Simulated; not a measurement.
# MgO: interstitial Cu

Aim: put interstitial Cu into a supercell of MgO (Fm-3m host), relax it, and see where its spin, its levels and any extra charge sit.

The COD entry's cell or inner coordinates are ideal or old and differ from later refinements, so a difference from it is no clean test against experiment.

Program: an electronic-structure code. Level of theory: DFT PBE, scalar-relativistic, plane waves, PAW. These are calculated values, not measurements.

## (1) Starting point

The structure is cubic, space group Fm-3m (No. 225). Conventional cell: a = 4.217 Å, b = 4.217 Å, c = 4.217 Å, α = 90.00°, β = 90.00°, γ = 90.00°. Mg (site symmetry m-3m) is surrounded by 6 O at 2.11 Å. Around O (site symmetry m-3m) lie 6 Mg at 2.11 Å.

Coordinates:

```cif
data_structure
_symmetry_space_group_name_H-M 'Fm-3m'
_symmetry_Int_Tables_number 225
_cell_length_a 4.2170
_cell_length_b 4.2170
_cell_length_c 4.2170
_cell_angle_alpha 90.000
_cell_angle_beta 90.000
_cell_angle_gamma 90.000
_cell_volume 74.99
loop_
_atom_site_label
_atom_site_type_symbol
_atom_site_symmetry_multiplicity
_atom_site_Wyckoff_symbol
_atom_site_fract_x
_atom_site_fract_y
_atom_site_fract_z
_atom_site_occupancy
Mg1 Mg 4 a 0.00000 0.00000 0.00000 1
O1 O 4 b 0.00000 0.00000 0.50000 1
```

The runs take a perfect supercell of 54 atoms; the defect goes to fractional position (0.417, 0.417, 0.083).

## (2) The perfect supercell

Input file input.yaml:

```yaml
crystal:
  lattice:
    - [0.0, 6.3255, 6.3255]
    - [6.3255, 0.0, 6.3255]
    - [6.3255, 6.3255, 0.0]
  atoms:
    - { symbol: Mg, position: [0.0, 0.0, 0.0] }
    - { symbol: Mg, position: [0.0, 0.0, 0.333333] }
    - { symbol: Mg, position: [0.0, 0.0, 0.666667] }
    - { symbol: Mg, position: [0.0, 0.333333, 0.0] }
    - { symbol: Mg, position: [0.0, 0.333333, 0.333333] }
    - { symbol: Mg, position: [0.0, 0.333333, 0.666667] }
    - { symbol: Mg, position: [0.0, 0.666667, 0.0] }
    - { symbol: Mg, position: [0.0, 0.666667, 0.333333] }
    - { symbol: Mg, position: [0.0, 0.666667, 0.666667] }
    - { symbol: Mg, position: [0.333333, 0.0, 0.0] }
    - { symbol: Mg, position: [0.333333, 0.0, 0.333333] }
    - { symbol: Mg, position: [0.333333, 0.0, 0.666667] }
    - { symbol: Mg, position: [0.333333, 0.333333, 0.0] }
    - { symbol: Mg, position: [0.333333, 0.333333, 0.333333] }
    - { symbol: Mg, position: [0.333333, 0.333333, 0.666667] }
    - { symbol: Mg, position: [0.333333, 0.666667, 0.0] }
    - { symbol: Mg, position: [0.333333, 0.666667, 0.333333] }
    - { symbol: Mg, position: [0.333333, 0.666667, 0.666667] }
    - { symbol: Mg, position: [0.666667, 0.0, 0.0] }
    - { symbol: Mg, position: [0.666667, 0.0, 0.333333] }
    - { symbol: Mg, position: [0.666667, 0.0, 0.666667] }
    - { symbol: Mg, position: [0.666667, 0.333333, 0.0] }
    - { symbol: Mg, position: [0.666667, 0.333333, 0.333333] }
    - { symbol: Mg, position: [0.666667, 0.333333, 0.666667] }
    - { symbol: Mg, position: [0.666667, 0.666667, 0.0] }
    - { symbol: Mg, position: [0.666667, 0.666667, 0.333333] }
    - { symbol: Mg, position: [0.666667, 0.666667, 0.666667] }
    - { symbol: O, position: [0.166667, 0.166667, 0.166667] }
    - { symbol: O, position: [0.166667, 0.166667, 0.5] }
    - { symbol: O, position: [0.166667, 0.166667, 0.833333] }
    - { symbol: O, position: [0.166667, 0.5, 0.166667] }
    - { symbol: O, position: [0.166667, 0.5, 0.5] }
    - { symbol: O, position: [0.166667, 0.5, 0.833333] }
    - { symbol: O, position: [0.166667, 0.833333, 0.166667] }
    - { symbol: O, position: [0.166667, 0.833333, 0.5] }
    - { symbol: O, position: [0.166667, 0.833333, 0.833333] }
    - { symbol: O, position: [0.5, 0.166667, 0.166667] }
    - { symbol: O, position: [0.5, 0.166667, 0.5] }
    - { symbol: O, position: [0.5, 0.166667, 0.833333] }
    - { symbol: O, position: [0.5, 0.5, 0.166667] }
    - { symbol: O, position: [0.5, 0.5, 0.5] }
    - { symbol: O, position: [0.5, 0.5, 0.833333] }
    - { symbol: O, position: [0.5, 0.833333, 0.166667] }
    - { symbol: O, position: [0.5, 0.833333, 0.5] }
    - { symbol: O, position: [0.5, 0.833333, 0.833333] }
    - { symbol: O, position: [0.833333, 0.166667, 0.166667] }
    - { symbol: O, position: [0.833333, 0.166667, 0.5] }
    - { symbol: O, position: [0.833333, 0.166667, 0.833333] }
    - { symbol: O, position: [0.833333, 0.5, 0.166667] }
    - { symbol: O, position: [0.833333, 0.5, 0.5] }
    - { symbol: O, position: [0.833333, 0.5, 0.833333] }
    - { symbol: O, position: [0.833333, 0.833333, 0.166667] }
    - { symbol: O, position: [0.833333, 0.833333, 0.5] }
    - { symbol: O, position: [0.833333, 0.833333, 0.833333] }
basis:
  ecutwfc: 420
  fft_grid_basis: typed
kpoints:
  mp_grid: { grid: [2, 2, 2] }
hamiltonian:
  xc: pbe
  pseudopotentials: { kind: paw }
scf:
  occupations: { method: gaussian, width: 0.05 }
output:
  forces: true
  stress: false
  eigenvalues: true
  bader: false
  write_density: true
  volumetric_format: npy
```

Launch:

```console
> dft run input.yaml --threads 4 --pin off --max-ram 10240MiB --backend cpu --events-out ev --progress --plain --runs-dir out
```

The program printed, shortened:

```text
Warning: the atoms were moved onto the symmetric positions of the space group found under crystal.symmetry.tolerance 1.0e-5 (fractional; no operation is sought that the atoms, as they stand in a round, miss by more than twice it, and no atom is moved by as much as it), and the run uses [...]
Warning: RAYON_NUM_THREADS=4 ignored (pool sized by the plan → 4); use --threads N
[...]
Pseudopotentials: kind: paw
Pseudopotential: Mg, paw, valence charge 10, recommended cutoff 420 eV (normal), Mg.paw
Pseudopotential: O, paw, valence charge 6, recommended cutoff 420 eV (normal), O.paw
Functional definition: PBE
[...]
Crystal: 54 atoms, lattice volume = 506.191 Å³
Basis set: ecut = 420 eV, 9841 PW (Γ), exchange–correlation on 120×120×120 points (8 copies of the dense FFT grid, shifted against one another)
[...]
k-points: 3 of 8
[...]
SCF iter   1: F=—  HF=-67341.570450 eV  |F-HF|=—  |Δ(HF+E_count)|=         —  Δρ=5.28e-4  dr2=1.83e-4  ethr=1.77e-3  ⟨swp⟩=5.7  Hψ=3325  notcnv=0  defer=29
[...]
SCF iter   6: F=-67341.574792 eV  HF=-67341.574792 eV  |F-HF|=2.62e-9  |Δ(HF+E_count)|=   2.37e-7  Δρ=9.83e-7  dr2=3.22e-9  ethr=1.93e-11  ⟨swp⟩=7.0  Hψ=3361  notcnv=0
[...]
SCF converged after 6 iterations
Free energy (F): -67341.574792 eV
[...]
E sigma→0 (E₀):  -67341.574792 eV
Fermi energy:    10.446774 eV
[...]
--- Forces (eV/Å), atoms counted from 1 ---
  atom   1  Mg    -0.00000000     0.00000000    -0.00000000
  atom   2  Mg     0.00000000     0.00000000     0.00000000
  atom   3  Mg    -0.00000000     0.00000000    -0.00000000
  atom   4  Mg    -0.00000000     0.00000000    -0.00000000
  atom   5  Mg    -0.00000000     0.00000000    -0.00000000
  atom   6  Mg    -0.00000000     0.00000000     0.00000000
  atom   7  Mg     0.00000000     0.00000000     0.00000000
  atom   8  Mg    -0.00000000    -0.00000000    -0.00000000
[...]
--- Band table (eV) ---
[...]
```

It took 3 s on 4 threads of Intel Xeon 6975P-C (Granite Rapids), shared host; peak memory 1.9 GiB.

## (3) Relaxing the defect cell

Atoms within 3.2 Å of the site are nudged at random by about 0.03 Å, and the nearest get small starting moments, so that symmetry and spin can break.

input.yaml: that of step 2 with these lines changed.

```diff
@@ -18,6 +18,6 @@
     - { symbol: Mg, position: [0.333333, 0.0, 0.666667] }
-    - { symbol: Mg, position: [0.333333, 0.333333, 0.0] }
-    - { symbol: Mg, position: [0.333333, 0.333333, 0.333333] }
+    - { symbol: Mg, position: [0.3320061882, 0.3360109366, 0.0035129858], spin: 0.5 }
+    - { symbol: Mg, position: [0.3296360495, 0.3290247722, 0.3319619948], spin: 0.5 }
     - { symbol: Mg, position: [0.333333, 0.333333, 0.666667] }
-    - { symbol: Mg, position: [0.333333, 0.666667, 0.0] }
+    - { symbol: Mg, position: [0.3306379557, 0.662842646, 0.0067436087], spin: 0.5 }
     - { symbol: Mg, position: [0.333333, 0.666667, 0.333333] }
@@ -27,3 +27,3 @@
     - { symbol: Mg, position: [0.666667, 0.0, 0.666667] }
-    - { symbol: Mg, position: [0.666667, 0.333333, 0.0] }
+    - { symbol: Mg, position: [0.6633003097, 0.3315333368, -0.0006812211], spin: 0.5 }
     - { symbol: Mg, position: [0.666667, 0.333333, 0.333333] }
@@ -36,3 +36,3 @@
     - { symbol: O, position: [0.166667, 0.166667, 0.833333] }
-    - { symbol: O, position: [0.166667, 0.5, 0.166667] }
+    - { symbol: O, position: [0.1675548954, 0.4994507922, 0.1682819514], spin: 0.5 }
     - { symbol: O, position: [0.166667, 0.5, 0.5] }
@@ -42,8 +42,8 @@
     - { symbol: O, position: [0.166667, 0.833333, 0.833333] }
-    - { symbol: O, position: [0.5, 0.166667, 0.166667] }
+    - { symbol: O, position: [0.5072222909, 0.1649453016, 0.1688749374], spin: 0.5 }
     - { symbol: O, position: [0.5, 0.166667, 0.5] }
     - { symbol: O, position: [0.5, 0.166667, 0.833333] }
-    - { symbol: O, position: [0.5, 0.5, 0.166667] }
+    - { symbol: O, position: [0.4972473774, 0.502831908, 0.1693341649], spin: 0.5 }
     - { symbol: O, position: [0.5, 0.5, 0.5] }
-    - { symbol: O, position: [0.5, 0.5, 0.833333] }
+    - { symbol: O, position: [0.5055840832, 0.4931876903, 0.8356654524], spin: 0.5 }
     - { symbol: O, position: [0.5, 0.833333, 0.166667] }
@@ -60,2 +60,5 @@
     - { symbol: O, position: [0.833333, 0.833333, 0.833333] }
+    - { symbol: Cu, position: [0.4187133456, 0.4149035192, 0.0814295087], spin: 0.5 }
+magnetization:
+  spin_polarized: true
 basis:
@@ -73,5 +76,10 @@
   stress: false
-  eigenvalues: true
+  eigenvalues: false
   bader: false
-  write_density: true
+  write_density: false
   volumetric_format: npy
+  populations: true
+relax:
+  adjacent_minimum: "off"
+  max_steps: 30
+  f_tol: 0.05
```

Launch:

```console
> dft run input.yaml --threads 4 --pin off --max-ram 10240MiB --backend cpu --events-out ev --progress --plain --runs-dir out
```

The program printed:

```text
settings of this run that can trade accuracy for cost: output.eigenvalues: false. Do not mix this run's numbers with those of runs without the same settings; the input reference describes each key
Warning: RAYON_NUM_THREADS=4 ignored (pool sized by the plan → 4); use --threads N
Engine: dft, x86_64-unknown-linux-gnu
[... 3 set-up lines as earlier in the session ...]
Pseudopotential: Cu, paw, valence charge 19, recommended cutoff 420 eV (normal), Cu.paw
[... 1 set-up line as earlier in the session ...]
  parameter kappa = 0.804
  parameter beta = 0.06672455060314922
  exchange = pbe_x(kappa = kappa, mu = beta*pi^2/3)
  correlation = pbe_c(beta = beta)
Crystal: 55 atoms, lattice volume = 506.191 Å³
Basis set: ecut = 420 eV, 9841 PW (Γ), exchange–correlation on 120×120×120 points (8 copies of the dense FFT grid, shifted against one another)
Bands: 283, of which v1, the nominal top of the filled ones, is band 226 counted from 1 (225 counted from 0)
Symmetry: 1 space group operations
Space group: P1 (ITA 1), of the structure as read, at distance tolerance 8.0e-5 Å
Magnetic group: BNS 1.1 (UNI 1), of the structure as read, at distance tolerance 8.0e-5 Å
k-points: 8
Non-local potential: Mg, projectors of the file, l = 0: 3, l = 1: 2, l = 2: 1
Non-local potential: O, projectors of the file, l = 0: 2, l = 1: 2, l = 2: 1
Non-local potential: Cu, projectors of the file, l = 0: 3, l = 1: 2, l = 2: 3, l = 3: 1
PAW form: soft (Blöchl's): semilocal exchange-correlation on the pseudo side does not see the compensation charge
PAW one-centre angular grid: Mg, 110 points (default); XC on 64 Gauss nodes
PAW one-centre angular grid: O, 110 points (default); XC on 64 Gauss nodes
PAW one-centre angular grid: Cu, 590 points (default); XC on 64 Gauss nodes
Initial density: superposition of atomic densities (chi_scale 0.1, normalization cell, long waves kept (reshape's long-wave potential 0.27 eV rms))
Starting moments: Σ|m| = 4.5 μB on 9 of 55 sites
Initial wavefunctions: pseudopotential atomic-orbital guess
Functional: x = pbe(κ = 0.804, μ = 0.2195149727645171), c = pbe(β = 0.06672455060314922)
SCF iter   1: F=—  HF=-73951.216631 eV  |F-HF|=—  |Δ(HF+E_count)|=         —  Δρ=5.47e-2 (↑3.71e-2 ↓5.47e-2)  dr2=2.12e1  dr2_m=3.18e0  M=0.609 μB ∫|m|=0.672 μB  β_m=0.30  ethr=3.10e-3  ⟨swp⟩=6.1  Hψ=17267  notcnv=0  defer=172
preconditioner: auto → Resta (q_TF=auto, 2.676 Å⁻¹)  ε∞=3.4  [insulator: Δε(μ)=0.237 eV  Ē_g=15.887 eV  σ=0.050 eV  W_gap=0.50  n_scr=168 (ndim 8)  ℏωp=24.9 eV  f_vac=0.000  D(μ)=7.29/eV (n_scr^D=26)  ε∞_Penn≈3.4]
spin=Collinear: Resta preconditioning applied to the charge; magnetization (m = ρ↑ − ρ↓) channel mixes plain (no charge-response kernel on spin).
SCF iter   2: F=—  HF=-73948.496742 eV  |F-HF|=—  |Δ(HF+E_count)|=    2.72e0  Δρ=3.56e-2 (↑2.69e-2 ↓3.56e-2)  dr2=8.57e0  dr2_m=1.72e0  M=0.250 μB ∫|m|=0.359 μB  β_m=0.30  ethr=3.10e-3  ⟨swp⟩=2.0  Hψ=8669  notcnv=0  defer=823
preconditioner: auto → Kerker (q_TF=auto, 2.676 Å⁻¹)  [metal: Δε(μ)=0.008 eV  Ē_g=15.829 eV  σ=0.050 eV  W_gap=0.09  n_scr=168 (ndim 8)  ℏωp=24.9 eV  f_vac=0.000  D(μ)=5.54/eV (n_scr^D=26)]
spin=Collinear: Kerker preconditioning applied to the charge; magnetization (m = ρ↑ − ρ↓) channel mixes plain (no charge-response kernel on spin).
SCF iter   3: F=—  HF=-73948.080961 eV  |F-HF|=—  |Δ(HF+E_count)|=   4.16e-1  Δρ=1.72e-2 (↑1.65e-2 ↓1.72e-2)  dr2=1.28e0  dr2_m=8.87e-1  M=0.249 μB ∫|m|=0.323 μB  β_m=0.30  ethr=1.90e-3  ⟨swp⟩=2.4  Hψ=7609  notcnv=0  defer=814
SCF iter   4: F=—  HF=-73948.546889 eV  |F-HF|=—  |Δ(HF+E_count)|=   4.66e-1  Δρ=1.14e-2 (↑1.14e-2 ↓9.72e-3)  dr2=1.99e-1  dr2_m=4.56e-1  M=0.238 μB ∫|m|=0.289 μB  β_m=0.30  ethr=2.84e-4  ⟨swp⟩=2.3  Hψ=8866  notcnv=0  defer=802
[... 136 lines left out ...]
    - { symbol: O, position: [0.16342446656798248, 0.1631416301586477, 0.5056439546964476] }
    - { symbol: O, position: [0.16669659048168198, 0.16638778785591304, 0.8336379675505139] }
    - { symbol: O, position: [0.14241340720490855, 0.5078055445628313, 0.17507514775938027] }
    - { symbol: O, position: [0.1634207443427152, 0.5008904274353663, 0.505676490632528] }
    - { symbol: O, position: [0.16342029039260614, 0.5008926271082845, 0.8303416807862367] }
    - { symbol: O, position: [0.16342489925087722, 0.8384240236217467, 0.1681193711043506] }
    - { symbol: O, position: [0.16625507254447586, 0.8331991608513696, 0.5004289705147615] }
    - { symbol: O, position: [0.16339832876862065, 0.838468571383356, 0.8303180174534668] }
    - { symbol: O, position: [0.5081005793463602, 0.1421107429823554, 0.1750549279898137] }
    - { symbol: O, position: [0.50120216593659, 0.16311617398455552, 0.5056541474492094] }
    - { symbol: O, position: [0.5012083681811573, 0.16309537472328361, 0.8303197253143766] }
    - { symbol: O, position: [0.5081131878894065, 0.5077569873947829, 0.1750651185641261] }
    - { symbol: O, position: [0.49942046644453436, 0.4991010421041406, 0.5008814720624095] }
    - { symbol: O, position: [0.5081347566241174, 0.5078840995832179, 0.809236979564841] }
    - { symbol: O, position: [0.49942283693702705, 0.8336592169967774, 0.1663242527840998] }
    - { symbol: O, position: [0.4994115471166124, 0.8336937320111381, 0.5008813373999896] }
    - { symbol: O, position: [0.5012121038468158, 0.838448941227651, 0.8303212074911224] }
    - { symbol: O, position: [0.8387636336833912, 0.16308058590471813, 0.16814273361099297] }
    - { symbol: O, position: [0.8335115619035407, 0.1659440305549746, 0.5004410816334162] }
    - { symbol: O, position: [0.8387378689089952, 0.16312921113087586, 0.8303362183724532] }
    - { symbol: O, position: [0.8339929734447808, 0.49908697656484446, 0.1663290111094664] }
    - { symbol: O, position: [0.8339915759949188, 0.49911744206793324, 0.5008823297953251] }
    - { symbol: O, position: [0.8387556302686304, 0.5009036466048046, 0.8303351804700811] }
    - { symbol: O, position: [0.8339845048003145, 0.8336720593197089, 0.16632542771362802] }
    - { symbol: O, position: [0.8335176768582679, 0.8332006879567189, 0.5004296082550511] }
    - { symbol: O, position: [0.8335125469045994, 0.833206623084878, 0.8331705539550186] }
    - { symbol: Cu, position: [0.4167172731670704, 0.41641945026249994, 0.08345038232396973] }
--- Löwdin populations: 55 sites ---
  site symbol       q [e]    m [muB]
     0     Mg      8.4748    -0.0006
     1     Mg      8.4615    -0.0002
     2     Mg      8.4615    -0.0002
     3     Mg      8.4748    -0.0006
     4     Mg      8.4710    -0.0011
     5     Mg      8.4748    -0.0006
     6     Mg      8.4711    -0.0011
     7     Mg      8.4710    -0.0011
     8     Mg      8.4615    -0.0002
     9     Mg      8.4748    -0.0006
    10     Mg      8.4711    -0.0011
    11     Mg      8.4748    -0.0006
    12     Mg      8.5143    -0.0054
    13     Mg      8.5142    -0.0054
    14     Mg      8.4748    -0.0006
    15     Mg      8.5143    -0.0054
    16     Mg      8.4711    -0.0011
    17     Mg      8.4711    -0.0011
    18     Mg      8.4711    -0.0011
    19     Mg      8.4711    -0.0011
    20     Mg      8.4615    -0.0002
    21     Mg      8.5143    -0.0054
    22     Mg      8.4711    -0.0011
    23     Mg      8.4711    -0.0011
    24     Mg      8.4711    -0.0011
    25     Mg      8.4730    -0.0006
    26     Mg      8.4710    -0.0011
    27      O      7.3986    -0.0013
    28      O      7.3986    -0.0013
    29      O      7.3857    -0.0007
    30      O      7.3367    -0.0078
    31      O      7.3986    -0.0013
    32      O      7.3986    -0.0013
    33      O      7.3986    -0.0013
    34      O      7.3949    -0.0006
    35      O      7.3986    -0.0013
    36      O      7.3367    -0.0078
    37      O      7.3986    -0.0013
    38      O      7.3986    -0.0013
    39      O      7.3367    -0.0078
    40      O      7.3957    -0.0011
    41      O      7.3366    -0.0079
    42      O      7.3957    -0.0011
    43      O      7.3957    -0.0011
    44      O      7.3986    -0.0013
    45      O      7.3986    -0.0013
    46      O      7.3949    -0.0006
    47      O      7.3986    -0.0013
    48      O      7.3957    -0.0011
    49      O      7.3957    -0.0011
    50      O      7.3986    -0.0013
    51      O      7.3957    -0.0011
    52      O      7.3949    -0.0006
    53      O      7.3949    -0.0006
    54     Cu     18.6026    -0.0275
  spilling = 0.008982 (of n_electrons = 451.000000)
settings of this run that can trade accuracy for cost: output.eigenvalues: false. Do not mix this run's numbers with those of runs without the same settings; the input reference describes each key
```

Run time: 2.2 min. Hardware: 4 threads of Intel Xeon 6975P-C (Granite Rapids), shared host; peak memory 3.6 GiB.

| step | energy from step 1 (eV) | largest force component (eV/Å) |
| --- | --- | --- |
| 1 | 0.000 | 6.898 |
| 2 | -5.043 | 3.529 |
| 3 | -7.829 | 0.680 |
| 4 | -8.009 | 0.118 |
| 5 | -8.018 | 0.009 |

[end of part 1 of 3]
